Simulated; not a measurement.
# TaAl2: what a guessed cell relaxes into

The task: take a trial cell of TaAl2 to zero force and stress, then test the end with a random kick.

Program: an electronic-structure code. Level of theory: DFT PBE, scalar-relativistic, plane waves, PAW. These are calculated values, not measurements.

## 1. The system as given

It takes space group P4/mmm (No. 123, tetragonal). Conventional cell: a = 2.808 Å, b = 2.808 Å, c = 5.349 Å, α = 90.00°, β = 90.00°, γ = 90.00°. Around Ta (site symmetry 4/mmm) lie 8 Al at 2.46 Å and 4 Ta at 2.81 Å. Al (site symmetry 4mm) has 6 Al at 2.45 to 2.90 Å and 4 Ta at 2.46 Å as nearest neighbours.

Structure file:

```cif
data_structure
_symmetry_space_group_name_H-M 'P 1'
_symmetry_Int_Tables_number 1
_cell_length_a 2.8076
_cell_length_b 2.8076
_cell_length_c 5.3490
_cell_angle_alpha 90.000
_cell_angle_beta 90.000
_cell_angle_gamma 90.000
_cell_volume 42.16
loop_
_atom_site_label
_atom_site_type_symbol
_atom_site_fract_x
_atom_site_fract_y
_atom_site_fract_z
_atom_site_occupancy
Ta1 Ta 0.00000 0.00000 0.00000 1
Al1 Al 0.50000 0.50000 0.72860 1
Al2 Al 0.50000 0.50000 0.27140 1
```

Recipe of the guess: species swapped into a database cell of FeSi2 (P4/mmm, No. 123), with Ta on the Fe sites and Al on the Si sites. The dimensions are guesses.

## 2. The guess as it stands, on a coarse mesh

Contents of input.yaml:

```yaml
crystal:
  lattice:
    - [2.80756236, 0.0, 0.0]
    - [0.0, 2.80756236, 0.0]
    - [0.0, 0.0, 5.34902582]
  atoms:
    - { symbol: Ta, position: [0.0, 0.0, 0.0] }
    - { symbol: Al, position: [0.5, 0.5, 0.72860175] }
    - { symbol: Al, position: [0.5, 0.5, 0.27139825] }
basis:
  ecutwfc: 420
kpoints:
  mp_grid: { grid: [6, 6, 4] }
hamiltonian:
  xc: pbe
scf:
  occupations: { method: gaussian, width: 0.1 }
  lower_state_search: "off"
output:
  forces: true
  stress: true
  eigenvalues: true
```

The run is started by

```sh
dft run input.yaml --threads 1 --pin off --max-ram 2560MiB --backend cpu --events-out ev --progress --plain --runs-dir out
```

The log of the run, cut to the lines that bear on the results:

```text
[...]
SCF converged after 7 iterations
Free energy (F): -11003.886653 eV
[...]
E sigma→0 (E₀):  -11003.879781 eV
Entropy (-TS):   -0.013744 eV (-4.581 meV/atom)
Fermi energy:    14.220167 eV
[...]
--- Forces (eV/Å), atoms counted from 1 ---
  atom   1  Ta    -0.00000000    -0.00000000     0.00000000
  atom   2  Al     0.00000000     0.00000000    -4.54987652
  atom   3  Al     0.00000000     0.00000000     4.54987652
[...]
--- Stress (GPa, compression-positive) ---
       58.164129       0.000000       0.000000
        0.000000      58.164129       0.000000
        0.000000       0.000000      86.105252
  P = ⅓ Tr σ = 67.4778 GPa (674.778 kbar)
--- Band table (eV; the first three rows and the last of 30) ---
  k-point 0: bands = ["-52.6675", "-19.5694", "-19.0312", "-19.0312", "3.2545", "7.8680", "9.3247", "10.6758", "14.9004", "15.8006", "15.8006", "18.8436", "21.6164", "21.6164"]
[...]
```

Wall time 1 s (1 thread of Intel Xeon Platinum 8375C at 2.90GHz (Ice Lake), shared host); peak memory 0.32 GiB.

From the probe: pressure 67.5 GPa, largest force 4.55 eV/Å, gap on this mesh none (metal). A guess like this is first relaxed loosely on the coarse mesh.

## 3. Rough relaxation on the coarse mesh

input.yaml, as its differences from that of step 2:

```diff
@@ -22 +22,6 @@
   eigenvalues: true
+relax:
+  adjacent_minimum: "off"
+  f_tol: 0.04
+  max_steps: 70
+  cell: { stress_tol: 0.4 }
```

The run is started by

```sh
dft run input.yaml --threads 1 --pin off --max-ram 2560MiB --backend cpu --events-out ev --progress --plain --runs-dir out
```

The log of the run:

```text
Warning: RAYON_NUM_THREADS=1 ignored (pool sized by the plan → 1); use --threads N
Engine: dft, x86_64-unknown-linux-gnu
Pseudopotentials: kind: paw
Pseudopotential: Ta, paw, valence charge 13, recommended cutoff 420 eV (normal), Ta.paw
Pseudopotential: Al, paw, valence charge 3, recommended cutoff 420 eV (normal), Al.paw
Functional definition: PBE
  parameter kappa = 0.804
  parameter beta = 0.06672455060314922
  exchange = pbe_x(kappa = kappa, mu = beta*pi^2/3)
  correlation = pbe_c(beta = beta)
Crystal: 3 atoms, lattice volume = 42.163 Å³
Basis set: ecut = 420 eV, 821 PW (Γ), exchange–correlation on 40×40×72 points (8 copies of the dense FFT grid, shifted against one another)
Bands: 14, of which v1, the nominal top of the filled ones, is band 10 counted from 1 (9 counted from 0)
Symmetry: 16 space group operations
Space group: P4/mmm (ITA 123), of the structure as read, at distance tolerance 3.5e-5 Å
k-points: 30 of 144
Non-local potential: Ta, projectors of the file, l = 0: 3, l = 1: 2, l = 2: 2, l = 3: 1
Non-local potential: Al, projectors of the file, l = 0: 2, l = 1: 2, l = 2: 1
PAW form: soft (Blöchl's): semilocal exchange-correlation on the pseudo side does not see the compensation charge
PAW one-centre angular grid: Ta, 590 points (default); XC on 64 Gauss nodes
PAW one-centre angular grid: Al, 110 points (default); XC on 64 Gauss nodes
Initial density: superposition of atomic densities (neutral atoms: chi_scale 0, normalization atom), corrected by the library's trained network
Initial wavefunctions: pseudopotential atomic-orbital guess
Functional: x = pbe(κ = 0.804, μ = 0.2195149727645171), c = pbe(β = 0.06672455060314922)
SCF iter   1: F=—  HF=-11003.943773 eV  |F-HF|=—  |Δ(HF+E_count)|=         —  Δρ=1.56e-2  dr2=3.18e-1  ethr=1.77e-3  ⟨swp⟩=5.6  Hψ=2607  notcnv=0
preconditioner: auto → none  [metal: Δε(μ)=0.065 eV  Ē_g=7.290 eV  σ=0.100 eV  W_gap=0.35  n_scr=8 (ndim 8)  ℏωp=19.0 eV  f_vac=0.000  D(μ)=2.69/eV (n_scr^D=36)  sad-step TF]
SCF iter   2: F=—  HF=-11003.916366 eV  |F-HF|=—  |Δ(HF+E_count)|=   2.74e-2  Δρ=1.06e-2  dr2=1.64e-1  ethr=1.67e-3  ⟨swp⟩=1.0  Hψ=660  notcnv=0
SCF iter   3: F=—  HF=-11003.887114 eV  |F-HF|=—  |Δ(HF+E_count)|=   2.93e-2  Δρ=2.12e-3  dr2=4.91e-3  ethr=8.64e-4  ⟨swp⟩=2.0  Hψ=613  notcnv=0  defer=1
SCF iter   4: F=—  HF=-11003.886666 eV  |F-HF|=—  |Δ(HF+E_count)|=   4.48e-4  Δρ=5.35e-4  dr2=3.90e-4  ethr=2.58e-5  ⟨swp⟩=1.6  Hψ=616  notcnv=0  defer=8
SCF iter   5: F=—  HF=-11003.886609 eV  |F-HF|=—  |Δ(HF+E_count)|=   5.70e-5  Δρ=1.13e-4  dr2=3.85e-6  ethr=2.05e-6  ⟨swp⟩=2.1  Hψ=534  notcnv=0  defer=8
SCF iter   6: F=—  HF=-11003.886653 eV  |F-HF|=—  |Δ(HF+E_count)|=   4.40e-5  Δρ=3.14e-5  dr2=2.40e-7  ethr=2.03e-8  ⟨swp⟩=2.0  Hψ=579  notcnv=0  defer=8
SCF iter   7: F=-11003.886653 eV  HF=-11003.886653 eV  |F-HF|=1.40e-8  |Δ(HF+E_count)|=   1.08e-7  Δρ=5.95e-6  dr2=2.35e-8  ethr=5.26e-10  ⟨swp⟩=6.7  Hψ=1902  notcnv=0
SCF 1 converged in 7 iterations: F = -11003.886653 eV  dr2 = 2.35e-8
relax step   1: F+E_penalty+E_count = -11003.88665310 eV  Δ(F+E_penalty+E_count) = +0.000e0 eV  max|allowed force component| = 4.550e0 eV/Å  Δτ_max = 0.0000 Å  P = +67.478 GPa  Ω = 42.163 Å³  (7 SCF iters, dr2 threshold 1.00e-7 eV, accepted)
Crystal: 3 atoms, lattice volume = 46.700 Å³
Basis set: ecut = 420 eV, 919 PW (Γ), exchange–correlation on 40×40×72 points (8 copies of the dense FFT grid, shifted against one another)
Initial density: handed on by an earlier stage of this run
Initial wavefunctions: those handed on with the density
SCF iter   1: F=—  HF=-11006.087101 eV  |F-HF|=—  |Δ(HF+E_count)|=         —  Δρ=2.16e-2  dr2=1.15e0  ethr=3.10e-3  ⟨swp⟩=5.5  Hψ=2266  notcnv=0
preconditioner: auto → none  [metal: Δε(μ)=0.036 eV  Ē_g=6.761 eV  σ=0.100 eV  W_gap=0.20  n_scr=8 (ndim 8)  ℏωp=18.0 eV  f_vac=0.000  D(μ)=2.43/eV (n_scr^D=16)]
SCF iter   2: F=—  HF=-11005.912965 eV  |F-HF|=—  |Δ(HF+E_count)|=   1.74e-1  Δρ=8.38e-3  dr2=1.53e-1  ethr=3.10e-3  ⟨swp⟩=2.5  Hψ=791  notcnv=0  defer=7
SCF iter   3: F=—  HF=-11005.881143 eV  |F-HF|=—  |Δ(HF+E_count)|=   3.18e-2  Δρ=3.04e-3  dr2=5.48e-3  ethr=8.06e-4  ⟨swp⟩=2.0  Hψ=642  notcnv=0  defer=8
SCF iter   4: F=—  HF=-11005.880038 eV  |F-HF|=—  |Δ(HF+E_count)|=   1.11e-3  Δρ=5.10e-4  dr2=1.30e-4  ethr=2.88e-5  ⟨swp⟩=1.8  Hψ=590  notcnv=0  defer=8
SCF iter   5: F=—  HF=-11005.880011 eV  |F-HF|=—  |Δ(HF+E_count)|=   2.72e-5  Δρ=5.45e-5  dr2=7.11e-7  ethr=6.82e-7  ⟨swp⟩=2.2  Hψ=555  notcnv=0  defer=8
SCF iter   6: F=-11005.880011 eV  HF=-11005.880011 eV  |F-HF|=1.02e-8  |Δ(HF+E_count)|=   5.16e-7  Δρ=7.72e-6  dr2=3.11e-8  ethr=1.58e-9  ⟨swp⟩=7.3  Hψ=2007  notcnv=0
SCF 2 converged in 6 iterations: F = -11005.880011 eV  dr2 = 3.11e-8
relax step   2: F+E_penalty+E_count = -11005.88001125 eV  Δ(F+E_penalty+E_count) = -1.993e0 eV  max|allowed force component| = 1.973e0 eV/Å  Δτ_max = 0.0715 Å  P = +34.014 GPa  Ω = 46.700 Å³  energy of the carried Pulay correction = -2.209e-3 eV  (6 SCF iters, dr2 threshold 3.00e-7 eV, accepted)
Crystal: 3 atoms, lattice volume = 49.533 Å³
Basis set: ecut = 420 eV, 943 PW (Γ), exchange–correlation on 40×40×72 points (8 copies of the dense FFT grid, shifted against one another)
iter 1 solved again at ethr=2.00e-3 eV; its pass at ethr=3.10e-3 eV (dr2=3.79e-1 eV) is discarded
SCF iter   1: F=—  HF=-11006.806245 eV  |F-HF|=—  |Δ(HF+E_count)|=         —  Δρ=1.26e-2  dr2=3.75e-1  ethr=2.00e-3  ⟨swp⟩=1.0  Hψ=2894  notcnv=0
preconditioner: auto → none  [metal: Δε(μ)=0.047 eV  Ē_g=6.475 eV  σ=0.100 eV  W_gap=0.25  n_scr=8 (ndim 8)  ℏωp=17.5 eV  f_vac=0.000  D(μ)=2.45/eV (n_scr^D=16)]
SCF iter   2: F=—  HF=-11006.751111 eV  |F-HF|=—  |Δ(HF+E_count)|=   5.51e-2  Δρ=4.82e-3  dr2=5.58e-2  ethr=1.98e-3  ⟨swp⟩=2.3  Hψ=644  notcnv=0
SCF iter   3: F=—  HF=-11006.740375 eV  |F-HF|=—  |Δ(HF+E_count)|=   1.07e-2  Δρ=2.15e-3  dr2=3.05e-3  ethr=2.94e-4  ⟨swp⟩=1.0  Hψ=654  notcnv=0
SCF iter   4: F=—  HF=-11006.739947 eV  |F-HF|=—  |Δ(HF+E_count)|=   4.28e-4  Δρ=4.20e-4  dr2=2.20e-4  ethr=1.61e-5  ⟨swp⟩=2.0  Hψ=507  notcnv=0
SCF iter   5: F=—  HF=-11006.739708 eV  |F-HF|=—  |Δ(HF+E_count)|=   2.38e-4  Δρ=8.58e-5  dr2=5.16e-6  ethr=1.16e-6  ⟨swp⟩=2.2  Hψ=506  notcnv=0
SCF iter   6: F=—  HF=-11006.739708 eV  |F-HF|=—  |Δ(HF+E_count)|=   2.55e-7  Δρ=2.37e-5  dr2=6.82e-7  ethr=2.72e-8  ⟨swp⟩=1.5  Hψ=458  notcnv=0
SCF iter   7: F=-11006.739708 eV  HF=-11006.739708 eV  |F-HF|=1.31e-10  |Δ(HF+E_count)|=   7.06e-8  Δρ=1.83e-6  dr2=1.25e-9  ethr=1.58e-9  ⟨swp⟩=6.1  Hψ=1812  notcnv=0
SCF 3 converged in 7 iterations: F = -11006.739708 eV  dr2 = 1.25e-9
relax step   3: F+E_penalty+E_count = -11006.73970808 eV  Δ(F+E_penalty+E_count) = -8.597e-1 eV  max|allowed force component| = 8.411e-1 eV/Å  Δτ_max = 0.0520 Å  P = +18.871 GPa  Ω = 49.533 Å³  energy of the carried Pulay correction = -3.478e-3 eV  (7 SCF iters, dr2 threshold 3.00e-7 eV, accepted)
[... from here on, the SCF cycles and remarks between the steps are left out ...]
relax step   4: F+E_penalty+E_count = -11007.24725689 eV  Δ(F+E_penalty+E_count) = -5.075e-1 eV  max|allowed force component| = 1.905e-1 eV/Å  Δτ_max = 0.0404 Å  P = +9.463 GPa  Ω = 51.617 Å³  energy of the carried Pulay correction = -4.363e-3 eV  (6 SCF iters, dr2 threshold 3.00e-7 eV, accepted)
relax step   5: F+E_penalty+E_count = -11007.54902253 eV  Δ(F+E_penalty+E_count) = -3.018e-1 eV  max|allowed force component| = 1.088e-1 eV/Å  Δτ_max = 0.0350 Å  P = +8.662 GPa  Ω = 50.865 Å³  energy of the carried Pulay correction = -4.049e-3 eV  (6 SCF iters, dr2 threshold 3.00e-7 eV, accepted)
relax step   6: F+E_penalty+E_count = -11007.67559554 eV  Δ(F+E_penalty+E_count) = -1.266e-1 eV  max|allowed force component| = 3.088e-1 eV/Å  Δτ_max = 0.0151 Å  P = +4.028 GPa  Ω = 51.990 Å³  energy of the carried Pulay correction = -4.518e-3 eV  (6 SCF iters, dr2 threshold 3.00e-7 eV, accepted)
relax step   7: F+E_penalty+E_count = -11007.69754581 eV  Δ(F+E_penalty+E_count) = -2.195e-2 eV  max|allowed force component| = 1.329e-1 eV/Å  Δτ_max = 0.0270 Å  P = -1.422 GPa  Ω = 54.332 Å³  energy of the carried Pulay correction = -5.460e-3 eV  (6 SCF iters, dr2 threshold 3.00e-7 eV, accepted)
relax step   8: F+E_penalty+E_count = -11007.70269025 eV  Δ(F+E_penalty+E_count) = -5.144e-3 eV  max|allowed force component| = 2.134e-2 eV/Å  Δτ_max = 0.0080 Å  P = -0.084 GPa  Ω = 53.694 Å³  energy of the carried Pulay correction = -5.208e-3 eV  (6 SCF iters, dr2 threshold 3.00e-7 eV, accepted)
relax step   9: F+E_penalty+E_count = -11007.74751342 eV  Δ(F+E_penalty+E_count) = -4.482e-2 eV  max|allowed force component| = 9.043e-3 eV/Å  Δτ_max = 0.0000 Å  P = +0.508 GPa  Ω = 53.694 Å³  stress off target by 1.32e0 GPa  SCF on the basis re-selected at this cell (its energy is not comparable with the rows above)  (6 SCF iters)
relax step  10: F+E_penalty+E_count = -11007.74847052 eV  Δ(F+E_penalty+E_count) = -9.571e-4 eV  max|allowed force component| = 1.361e-2 eV/Å  Δτ_max = 0.0011 Å  P = -0.030 GPa  Ω = 53.896 Å³  energy of the carried Pulay correction = -7.822e-5 eV  (6 SCF iters, dr2 threshold 3.00e-7 eV, accepted)
iter 1 solved again at ethr=1.27e-8 eV; its pass at ethr=3.10e-3 eV (dr2=2.42e-6 eV) is discarded
SCF iter   1: F=—  HF=-11007.748440 eV  |F-HF|=—  |Δ(HF+E_count)|=         —  Δρ=6.38e-5  dr2=5.64e-8  ethr=1.27e-8  ⟨swp⟩=3.4  Hψ=3727  notcnv=0
preconditioner: auto → none  [metal: Δε(μ)=0.037 eV  Ē_g=6.115 eV  σ=0.100 eV  W_gap=0.20  n_scr=8 (ndim 8)  ℏωp=16.8 eV  f_vac=0.000  D(μ)=1.33/eV (n_scr^D=4)]
SCF iter   2: F=—  HF=-11007.748553 eV  |F-HF|=—  |Δ(HF+E_count)|=   1.13e-4  Δρ=3.19e-5  dr2=1.68e-8  ethr=2.97e-10  ⟨swp⟩=2.0  Hψ=585  notcnv=0
SCF iter   3: F=—  HF=-11007.748554 eV  |F-HF|=—  |Δ(HF+E_count)|=   1.76e-6  Δρ=1.15e-5  dr2=3.92e-9  ethr=8.83e-11  ⟨swp⟩=2.1  Hψ=520  notcnv=0
iter 4 did not close the SCF: its close was put off for the readings that it lacked (scf_convergence_deferred on its scf_iter line)
SCF iter   4: F=-11007.748555 eV  HF=-11007.748555 eV  |F-HF|=2.43e-9  |Δ(HF+E_count)|=   2.60e-7  Δρ=1.43e-6  dr2=1.11e-9  ethr=2.06e-11  ⟨swp⟩=2.0  Hψ=494  notcnv=0
iter 5 did not close the SCF: its close was put off for the readings that it lacked (scf_convergence_deferred on its scf_iter line)
SCF iter   5: F=-11007.748555 eV  HF=-11007.748555 eV  |F-HF|=2.36e-11  |Δ(HF+E_count)|=   3.26e-9  Δρ=2.39e-7  dr2=4.29e-11  ethr=5.84e-12  ⟨swp⟩=1.6  Hψ=449  notcnv=0
SCF iter   6: F=-11007.748555 eV  HF=-11007.748555 eV  |F-HF|=1.82e-12  |Δ(HF+E_count)|=  1.09e-11  Δρ=7.74e-8  dr2=3.69e-12  ethr=1.00e-12  ⟨swp⟩=2.1  Hψ=1125  notcnv=0
SCF 11 converged in 6 iterations: F = -11007.748555 eV  dr2 = 3.69e-12
relax step  11: F+E_penalty+E_count = -11007.74855474 eV  Δ(F+E_penalty+E_count) = -8.423e-5 eV  max|allowed force component| = 1.369e-2 eV/Å  Δτ_max = 0.0000 Å  P = -0.030 GPa  Ω = 53.896 Å³  stress off target by 5.36e-2 GPa  SCF on the basis re-selected at this cell (its energy is not comparable with the rows above)  (6 SCF iters)
basis re-selected at this cell: Δ(F+E_penalty+E_count) = -8.423e-5 eV, ΔP = +0.000 GPa vs the last step (what re-selecting the basis moved, of the pressure what is left beyond the Pulay correction that the steps carried, after the strain that the cell walked since its last selection, with what the two solves' SCF thresholds leave and, on support functions, any second-order correction that the steps lacked; it is no measure of the basis error at this ecutwfc). This SCF's stress stands 5.36e-2 GPa from its target on what of the cell is left free (relax.cell.stress_tol is 4.00e-1 GPa) and its largest allowed force component is 1.37e-2 eV/Å (relax.f_tol is 4.00e-2 eV/Å): within both
SCF converged after 6 iterations
Free energy (F): -11007.748555 eV
Harris-Foulkes:  -11007.748555 eV  (|F-HF|=1.82e-12)
Internal energy: -11007.741925 eV  (E = F + TS)
E sigma→0 (E₀):  -11007.745240 eV
Entropy (-TS):   -0.006630 eV (-2.210 meV/atom)
Fermi energy:    10.653717 eV
--- Per-component energies (eV) ---
  E_band       = -171.683842
  E_kinetic    = 410.909491
  E_local      = -1413.022306  (includes V_loc(G=0)·N_el)
  E_nonlocal   = 36.004878
  E_hartree    = 588.319553
  E_xc         = -297.545900
  E_vxc        = -261.461315  (∫ρ·V_xc dr)
  E_paw        = -9331.735923  (= ΣΔE_a)
  E_vpaw       = -120.753824  (= ΣTr[D̂ρ^β])
  E_aug_tail   = 0.000150  (compensation charges beyond the density's cutoff)
  E_ewald      = -1000.671869
  E_smearing   = -0.006630  (= −TS)
  E_closure    = 0.000000  (closes the sum)
  Σ components = -11007.748555   (vs F -11007.748555, Δ=0.00e0)
--- Forces (eV/Å), atoms counted from 1 ---
  atom   1  Ta     0.00000000     0.00000000     0.00000000
  atom   2  Al    -0.00000000     0.00000000     0.01368510
  atom   3  Al    -0.00000000     0.00000000    -0.01368510
  max |Σ_I F_I| component: 1.73e-18 eV/Å
--- Stress (GPa, compression-positive) ---
       -0.053636       0.000000       0.000000
        0.000000      -0.053636       0.000000
        0.000000       0.000000       0.018088
  P = ⅓ Tr σ = -0.0297 GPa (-0.297 kbar)
--- Band table (eV; the first three rows and the last of 30) ---
  k-point 0: bands = ["-56.7685", "-23.4418", "-22.8277", "-22.8277", "1.1009", "4.2072", "4.9136", "8.4663", "9.4684", "13.4261", "13.4261", "14.1467", "16.2432", "18.8923"]
  k-point 1: bands = ["-56.7685", "-23.4418", "-22.8277", "-22.8277", "1.3320", "3.1070", "6.1391", "8.4674", "9.1794", "13.4148", "13.4148", "13.8910", "16.2432", "18.3958"]
  k-point 2: bands = ["-56.7685", "-23.4419", "-22.8277", "-22.8277", "1.9189", "2.1252", "7.0938", "8.4686", "8.6824", "13.4037", "13.4037", "13.6579", "16.2433", "18.1509"]
  k-point 29: bands = ["-56.6476", "-23.6284", "-23.6284", "-23.2220", "6.2302", "8.0470", "8.0470", "10.4730", "10.8896", "11.3531", "11.3531", "12.6554", "12.6554", "13.1440"]
--- Relaxed structure (9 steps of the walk, 9 accepted, 2 SCFs on fresh bases) ---
  F+E_penalty+E_count = -11007.74855474 eV   max|allowed force component| = 1.369e-2 eV/Å   (the final SCF, on the basis selected at the relaxed cell)
  cell:  # Å, volume = 53.8963 Å³
    - [2.8185154502640013, 1.8739703607528496e-33, 0.0]
    - [1.8739703607528496e-33, 2.8185154502640013, 0.0]
    - [0.0, 0.0, 6.78450951245607]
  atoms:
    - { symbol: Ta, position: [8.94542147828497e-35, 1.687035927819345e-35, 0.0] }
    - { symbol: Al, position: [0.49999999999999994, 0.49999999999999994, 0.6919722601565883] }
    - { symbol: Al, position: [0.49999999999999994, 0.49999999999999994, 0.3080277398434116] }
```

It took 19 s on 1 thread of Intel Xeon Platinum 8375C at 2.90GHz (Ice Lake), shared host; peak memory 0.35 GiB.

The steps of the relaxation:

| step | energy from step 1 (eV/cell) | largest force component (eV/Å) | pressure (GPa) | volume (Å³) |
| --- | --- | --- | --- | --- |
| 1 | 0.0000 | 4.5499 | 67.48 | 42.16 |
| 2 | -1.9934 | 1.9734 | 34.01 | 46.70 |
| 3 | -2.8531 | 0.8411 | 18.87 | 49.53 |
| 4 | -3.3606 | 0.1905 | 9.46 | 51.62 |
| 5 | -3.6624 | 0.1088 | 8.66 | 50.87 |
| 6 | -3.7889 | 0.3088 | 4.03 | 51.99 |
| 7 | -3.8109 | 0.1329 | -1.42 | 54.33 |
| 8 | -3.8160 | 0.0213 | -0.08 | 53.69 |
| 9 | -3.8609 | 0.0090 | 0.51 | 53.69 |
| 10 | -3.8618 | 0.0136 | -0.03 | 53.90 |
| 11 | -3.8619 | 0.0137 | -0.03 | 53.90 |

Step 1 is the start. Steps 9, 11 each repeat the geometry before them on a plane-wave basis chosen anew, so the energy can jump there without any move.

|  | before | after | change |
| --- | --- | --- | --- |
| a (Å) | 2.808 | 2.819 | +0.4 % |
| b (Å) | 2.808 | 2.819 | +0.4 % |
| c (Å) | 5.349 | 6.785 | +26.8 % |
| volume (Å³/atom) | 14.05 | 17.97 | +27.8 % |
| shortest distance (Å) | 2.446 | 2.605 | +6.5 % |
| space group (0.01 Å) | P4/mmm | P4/mmm | same |

Forces and stress were held to the start's 16 operations: a distortion of lower symmetry was not tested.

## 4. Relaxation on the finer mesh

The end of the coarse run is made exact in the group found at a tolerance of 0.06 Å and reduced to its primitive cell.

Contents of input.yaml:

```yaml
crystal:
  lattice:
    - [2.8185154503, 0.0, 0.0]
    - [0.0, 2.8185154503, 0.0]
    - [0.0, 0.0, 6.7845095125]
  atoms:
    - { symbol: Ta, position: [0.0, 0.0, 0.0] }
    - { symbol: Al, position: [0.5, 0.5, 0.6919722602] }
    - { symbol: Al, position: [0.5, 0.5, 0.3080277398] }
basis:
  ecutwfc: 420
kpoints:
  mp_grid: { grid: [16, 16, 8] }
hamiltonian:
  xc: pbe
scf:
  occupations: { method: gaussian, width: 0.1 }
output:
  forces: true
  stress: true
  eigenvalues: true
relax:
  adjacent_minimum: "off"
  f_tol: 0.01
  max_steps: 80
  cell: { stress_tol: 0.05 }
```

The run is started by

```sh
dft run input.yaml --threads 1 --pin off --max-ram 2560MiB --backend cpu --events-out ev --progress --plain --runs-dir out
```

The log of the run, cut to the lines that bear on the results:

```text
Warning: RAYON_NUM_THREADS=1 ignored (pool sized by the plan → 1); use --threads N
[...]
[... 4 set-up lines as earlier in the session ...]
[...]
Crystal: 3 atoms, lattice volume = 53.896 Å³
[...]
  F+E_penalty+E_count = -11007.71550019 eV   max|allowed force component| = 6.192e-3 eV/Å   (the final SCF, on the basis selected at the relaxed cell)
  cell:  # Å, volume = 53.9755 Å³
    - [2.8278210858640755, 7.185292927726335e-35, 0.0]
    - [7.185292927726335e-35, 2.8278210858640755, 0.0]
    - [0.0, 0.0, 6.749827519025629]
  atoms:
    - { symbol: Ta, position: [-1.0676775029864578e-36, 0.0, 0.0] }
    - { symbol: Al, position: [0.5, 0.5, 0.6935861564916393] }
    - { symbol: Al, position: [0.5, 0.5, 0.3064138435083606] }
```

Run time: 32 s. Hardware: 1 thread of Intel Xeon Platinum 8375C at 2.90GHz (Ice Lake), shared host; peak memory 0.48 GiB.

The steps of the relaxation:

| step | E - E(step 1) (eV/cell) | largest force component (eV/Å) | pressure (GPa) | volume (Å³) |
| --- | --- | --- | --- | --- |
| 1 | 0.0000 | 0.1420 | -0.09 | 53.90 |
| 2 | 0.0043 | 0.2075 | 0.81 | 53.81 |
| 3 | -0.0030 | 0.0062 | 0.00 | 53.98 |
| 4 | -0.0031 | 0.0062 | 0.00 | 53.98 |

Step 1 is the start. Step 4 repeats the geometry before it on a plane-wave basis chosen anew for that cell, so its energy need not be comparable with the rows above. Step 2 was tried and not accepted.

|  | before | after | change |
| --- | --- | --- | --- |
| a (Å) | 2.819 | 2.828 | +0.3 % |
| b (Å) | 2.819 | 2.828 | +0.3 % |
| c (Å) | 6.785 | 6.750 | -0.5 % |
| volume (Å³/atom) | 17.97 | 17.99 | +0.1 % |
| shortest distance (Å) | 2.605 | 2.613 | +0.3 % |
| space group (0.01 Å) | P4/mmm | P4/mmm | same |

Forces and stress were held to the start's 16 operations: a distortion of lower symmetry was not tested.

(Continued in part 2 of 4.)
